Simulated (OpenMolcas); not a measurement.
# Os⁴⁺ among point charges: CASSCF and CASPT2 levels and susceptibility

How does a field of 6 point charges split the states of Os⁴⁺, and what χT follows?

Method: state-averaged CASSCF and CASPT2, spin-orbit coupling by RASSI with atomic mean-field integrals. Code: OpenMolcas 26.06.

### Step 1. The system

- Species: Os⁴⁺ (osmium, Z = 76, 72 electrons)
- Basis: ANO-RCC-VDZP [7s6p4d2f1g], 68 functions
- Scalar Hamiltonian: DKH2, point nucleus
- Inactive shells: 1s 2s 2p 3s 3p 3d 4s 4p 4d 4f 5s 5p
- Active space: 4 electrons in 5 orbitals (5d)
- Some configurations of this space: 5d4
- Orbitals: optimised for each spin and parity, averaged over all roots

Outer shells as boxes (Hund's rule):

5d4
```
5d [↑ ][↑ ][↑ ][↑ ][  ]
```

The ion sits among 6 point charges of -1.7 e arranged as a trigonal antiprism (D3d), 1.95 Å from the ion, with a polar angle of 64.6° against the regular 54.74°.

The work runs as a chain of OpenMolcas steps in one folder; each step below is one input file. Labels, J, g values, rates, χT and fits are worked out afterwards by a script from the matrices that RASSI stores. The input lists half of the charges; inversion (Group=XYZ) makes the rest.

### Step 2. GATEWAY and SEWARD: basis and integrals

Input file a.inp:

```
&GATEWAY
Coord
1

Os 0.0 0.0 0.0
Basis=ANO-RCC-VDZP
Group=XYZ
NoMove
AngMom=0.0 0.0 0.0
AMFI
XField
3 Angstrom 0
0.000000 1.761329 0.836792 -1.700000
1.525356 -0.880664 0.836792 -1.700000
1.525356 0.880664 -0.836792 -1.700000
&SEWARD
```

Started as:

```console
> OMP_NUM_THREADS=1 MOLCAS_MEM=1689 MOLCAS_PROJECT=a pymolcas a.inp > a.log
```

Log:

```text
Basis set label: OS.ANO-RCC...7S6P4D2F1G.

      Electronic valence basis set:
      ------------------
      Associated Effective Charge  76.000000 au
      Associated Actual Charge     76.000000 au
      Nuclear Model: Point charge

      Shell  nPrim  nBasis  Cartesian Spherical Contaminant
         s      24       7        X
         p      21       6        X
         d      15       4                 X
         f      11       2                 X
         g       4       1                 X
                  Relativistic Douglas-Kroll-Hess integrals:
                    - DKH order of Hamiltonian: 2
                    - DKH order of Properties : 0
                  Atomic mean-field integrals
```

### Step 3. CASSCF: quintets of even parity, 5 roots

Input file a.inp:

```
&RASSCF
FileOrb=start.orb
Symmetry=1
Spin=5
nActEl=4 0 0
Inactive=15 19
Ras2=5 0
CIRoot=5 5 1
SDav=5
CIMx=300
Iter=120 100
PrWF=0.3
OrbListing=Nothing
MaxOrb=0
>>> COPY $Project.JobIph JOB001
```

Started as:

```console
> OMP_NUM_THREADS=1 MOLCAS_MEM=1689 MOLCAS_PROJECT=a pymolcas a.inp > a.log
```

start.orb holds the contracted functions of the basis, ordered by shell, or the orbitals of the step before.

Log, cut to the lines that bear on the results:

```text
[...]
      Number of active orbitals                  5
[...]
      Spin quantum number                      2.0
[...]
      Active orbitals                            5   0
[...]
      Number of CSFs                             5
      Number of root(s) required                 5
[...]
      Convergence after 11 iterations
[...]
      Natural orbitals and occupation numbers for root  1
      sym 1:   1.000000   1.000000   1.000000   1.000000  -0.000000
      Natural orbitals and occupation numbers for root  2
      sym 1:  -0.000000   1.000000   1.000000   1.000000   1.000000
      Natural orbitals and occupation numbers for root  3
      sym 1:  -0.000000   1.000000   1.000000   1.000000   1.000000
::    RASSCF root number  1 Total energy: -17245.41380767
::    RASSCF root number  2 Total energy: -17245.41380762
::    RASSCF root number  3 Total energy: -17245.34893867
::    RASSCF root number  4 Total energy: -17245.34893859
::    RASSCF root number  5 Total energy: -17245.31465510
```

### Step 4. CASSCF: triplets of even parity, 45 roots

Input file a.inp:

```
&RASSCF
FileOrb=start.orb
Symmetry=1
Spin=3
nActEl=4 0 0
Inactive=15 19
Ras2=5 0
CIRoot=45 45 1
SDav=45
CIMx=300
Iter=120 100
PrWF=0.3
OrbListing=Nothing
MaxOrb=0
>>> COPY $Project.JobIph JOB002
```

Log, cut to the lines that bear on the results:

```text
[...]
      Number of active orbitals                  5
[...]
      Spin quantum number                      1.0
[...]
      Active orbitals                            5   0
[...]
      Number of CSFs                            45
      Number of root(s) required                45
[...]
      Convergence after  7 iterations
[...]
      Natural orbitals and occupation numbers for root  1
      sym 1:   0.998173   0.029761   1.944133   0.998173   0.029761
      Natural orbitals and occupation numbers for root  2
      sym 1:   1.006244   0.039278   0.993910   1.924235   0.036333
      Natural orbitals and occupation numbers for root  3
      sym 1:   1.006244   0.026655   1.924230   0.993789   0.049082
::    RASSCF root number  1 Total energy: -17245.38418527
::    RASSCF root number  2 Total energy: -17245.36622950
::    RASSCF root number  3 Total energy: -17245.36622945
[...]
::    RASSCF root number 27 Total energy: -17245.24581857
::    RASSCF root number 28 Total energy: -17245.24490484
::    RASSCF root number 29 Total energy: -17245.23924734
::    RASSCF root number 30 Total energy: -17245.23924726
```

### Step 5. Reference wave functions, singlets of even parity, 50 roots

Input file a.inp:

```
&RASSCF
FileOrb=start.orb
Symmetry=1
Spin=1
nActEl=4 0 0
Inactive=15 19
Ras2=5 0
CIRoot=50 50 1
SDav=50
CIMx=300
Iter=120 100
PrWF=0.3
OrbListing=Nothing
MaxOrb=0
>>> COPY $Project.JobIph JOB003
```

Started as:

```console
> OMP_NUM_THREADS=1 MOLCAS_MEM=1689 MOLCAS_PROJECT=a pymolcas a.inp > a.log
```

Log, cut to the lines that bear on the results:

```text
[...]
      Number of active orbitals                  5
[...]
      Spin quantum number                      0.0
[...]
      Active orbitals                            5   0
[...]
      Number of CSFs                            50
      Number of root(s) required                50
[...]
      Convergence after  7 iterations
[...]
      Natural orbitals and occupation numbers for root  1
      sym 1:   0.075776   0.027542   1.001069   1.901932   0.993681
      Natural orbitals and occupation numbers for root  2
      sym 1:   0.029831   0.075493   1.874389   0.847845   1.172443
      Natural orbitals and occupation numbers for root  3
      sym 1:   0.080110   0.072757   1.846626   0.968620   1.031887
::    RASSCF root number  1 Total energy: -17245.33473560
::    RASSCF root number  2 Total energy: -17245.33473558
::    RASSCF root number  3 Total energy: -17245.32475054
[...]
::    RASSCF root number 27 Total energy: -17245.20396147
::    RASSCF root number 28 Total energy: -17245.19992010
::    RASSCF root number 29 Total energy: -17245.19992008
::    RASSCF root number 30 Total energy: -17245.18832756
```

[end of part 1 of 2]

Timing: of two timed runs behind this, the shorter took 11 s of wall time and the longer 24 s, on one thread of Arm Neoverse V1. The hosts were shared with other jobs.
